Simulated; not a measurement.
Geometry optimisation, DFT PBEsol, scalar-relativistic, plane waves, PAW.

input.yaml

```yaml
crystal:
  lattice:
    - [11.159909, 0.0, 0.0]
    - [0.001088, 5.57995, 0.0]
    - [0.0, 0.0, 20.395705]
  atoms:
    - { symbol: Cs, position: [0.4990789, 0.9946945, 0.186808] }
    - { symbol: Tl, position: [0.2489999, 0.4867571, 0.0499787] }
    - { symbol: Cl, position: [0.4995753, 0.4850324, 0.0490299] }
    - { symbol: Cl, position: [0.251276, 0.9864789, 0.0512241] }
    - { symbol: Cl, position: [0.2472774, 0.4851307, 0.187086] }
    - { symbol: Cs, position: [0.9990789, 0.9946945, 0.186808] }
    - { symbol: Tl, position: [0.7489999, 0.4867571, 0.0499787] }
    - { symbol: Cl, position: [0.9995753, 0.4850324, 0.0490299] }
    - { symbol: Cl, position: [0.751276, 0.9864789, 0.0512241] }
    - { symbol: Cl, position: [0.7472774, 0.4851307, 0.187086] }
    - { symbol: Cs, position: [0.9991018, 0.9948894, 0.4603928] }
    - { symbol: Tl, position: [0.7490228, 0.4869519, 0.3235635] }
    - { symbol: Cl, position: [0.9995983, 0.4852273, 0.3226147] }
    - { symbol: Cl, position: [0.7512989, 0.9866738, 0.3248088] }
    - { symbol: Cl, position: [0.7473003, 0.4853256, 0.4606708] }
    - { symbol: Cs, position: [0.4991018, 0.9948894, 0.4603928] }
    - { symbol: Tl, position: [0.2490228, 0.4869519, 0.3235635] }
    - { symbol: Cl, position: [0.4995983, 0.4852273, 0.3226147] }
    - { symbol: Cl, position: [0.2512989, 0.9866738, 0.3248088] }
    - { symbol: Cl, position: [0.2473003, 0.4853256, 0.4606708] }
    - { symbol: C, position: [0.5764706, 0.488563, 0.5381381] }
    - { symbol: H, position: [0.5012595, 0.5467999, 0.567556] }
    - { symbol: H, position: [0.6516818, 0.430326, 0.567556] }
basis:
  ecutwfc: 420.0
kpoints:
  mp_grid: { grid: [2, 3, 1] }
hamiltonian:
  xc: pbesol
scf:
  occupations: { method: gaussian, width: 0.05 }
  lower_state_search: "off"
relax:
  f_tol: 0.03
  max_steps: 60
  adjacent_minimum: "off"
  constraints: [{ sites: [1, 2, 3, 6, 7, 8] }]
```

Command:

```bash
$ dft run input.yaml --threads 4 --pin off --max-ram 10240MiB --backend cpu --events-out ev --progress --plain --runs-dir out
```

Where does it end, and by what steps?

The run converged. The force dipped under the threshold on the way, but the program's further checks kept it going. Limits of this set-up: coarse k mesh, slab without dipole correction. After 21 steps the energy has fallen by 3.590 eV; Cl14 moved furthest, 1.34 Å. Parted: Cs6–Cl14 (3.95 → 5.51 Å), Cs11–Cl15 (3.92 → 5.08 Å), Tl12–Cl15 (2.80 → 3.53 Å). Joined: Cl15–C21 (2.48 → 1.67 Å).

```json
{"step": "0", "energy less start (eV)": "0.0000", "largest force component (eV/Å)": "1.851", "accepted": "yes"}
{"step": "1", "energy less start (eV)": "-0.6942", "largest force component (eV/Å)": "1.209", "accepted": "yes"}
{"step": "2", "energy less start (eV)": "-1.0388", "largest force component (eV/Å)": "1.383", "accepted": "yes"}
{"step": "3", "energy less start (eV)": "-1.5166", "largest force component (eV/Å)": "1.101", "accepted": "yes"}
{"step": "4", "energy less start (eV)": "-2.1047", "largest force component (eV/Å)": "1.239", "accepted": "yes"}
{"step": "5", "energy less start (eV)": "-2.6519", "largest force component (eV/Å)": "1.355", "accepted": "yes"}
{"step": "6", "energy less start (eV)": "-2.9534", "largest force component (eV/Å)": "1.888", "accepted": "yes"}
{"step": "7", "energy less start (eV)": "-3.1992", "largest force component (eV/Å)": "1.036", "accepted": "yes"}
{"step": "8", "energy less start (eV)": "-3.3689", "largest force component (eV/Å)": "0.631", "accepted": "yes"}
{"step": "9", "energy less start (eV)": "-3.4654", "largest force component (eV/Å)": "0.203", "accepted": "yes"}
{"step": "10", "energy less start (eV)": "-3.5119", "largest force component (eV/Å)": "0.176", "accepted": "yes"}
{"step": "11", "energy less start (eV)": "-3.5445", "largest force component (eV/Å)": "0.646", "accepted": "yes"}
{"step": "12", "energy less start (eV)": "-3.5683", "largest force component (eV/Å)": "0.319", "accepted": "yes"}
{"step": "13", "energy less start (eV)": "-3.5829", "largest force component (eV/Å)": "0.126", "accepted": "yes"}
{"step": "14", "energy less start (eV)": "-3.5866", "largest force component (eV/Å)": "0.090", "accepted": "yes"}
{"step": "15", "energy less start (eV)": "-3.5884", "largest force component (eV/Å)": "0.082", "accepted": "yes"}
{"step": "16", "energy less start (eV)": "-3.5891", "largest force component (eV/Å)": "0.038", "accepted": "yes"}
{"step": "17", "energy less start (eV)": "-3.5896", "largest force component (eV/Å)": "0.038", "accepted": "yes"}
{"step": "18", "energy less start (eV)": "-3.5899", "largest force component (eV/Å)": "0.041", "accepted": "yes"}
{"step": "19", "energy less start (eV)": "-3.5902", "largest force component (eV/Å)": "0.027", "accepted": "yes"}
{"step": "20", "energy less start (eV)": "-3.5902", "largest force component (eV/Å)": "0.027", "accepted": "yes"}
{"step": "21", "energy less start (eV)": "-3.5904", "largest force component (eV/Å)": "0.009", "accepted": "yes"}
```

```xyz
23
Lattice="11.1599 0.0000 0.0000 0.0011 5.5800 0.0000 0.0000 0.0000 20.3957" Properties=species:S:1:pos:R:3
Cs 5.555 5.479 3.141
Tl 2.779 2.716 1.019
Cl 5.576 2.706 1.000
Cl 2.805 5.505 1.045
Cl 2.684 2.788 3.776
Cs 11.193 5.494 3.148
Tl 8.359 2.716 1.019
Cl 11.156 2.706 1.000
Cl 8.385 5.505 1.045
Cl 8.437 2.724 3.775
Cs 11.699 5.599 8.730
Tl 8.395 2.771 6.673
Cl 11.309 2.811 6.706
Cl 8.498 5.566 7.954
Cl 7.414 3.205 10.038
Cs 5.232 5.630 8.517
Tl 2.803 2.810 6.420
Cl 5.466 2.830 6.434
Cl 2.777 5.599 6.255
Cl 2.939 2.804 9.168
C 6.620 2.113 11.025
H 5.538 2.217 11.116
H 7.224 1.450 11.642
```

Run time: 3.6 min on 4 threads of Intel(R) Xeon(R) 6975P-C (Granite Rapids), with other jobs on the host, peak memory 2.5 GiB.
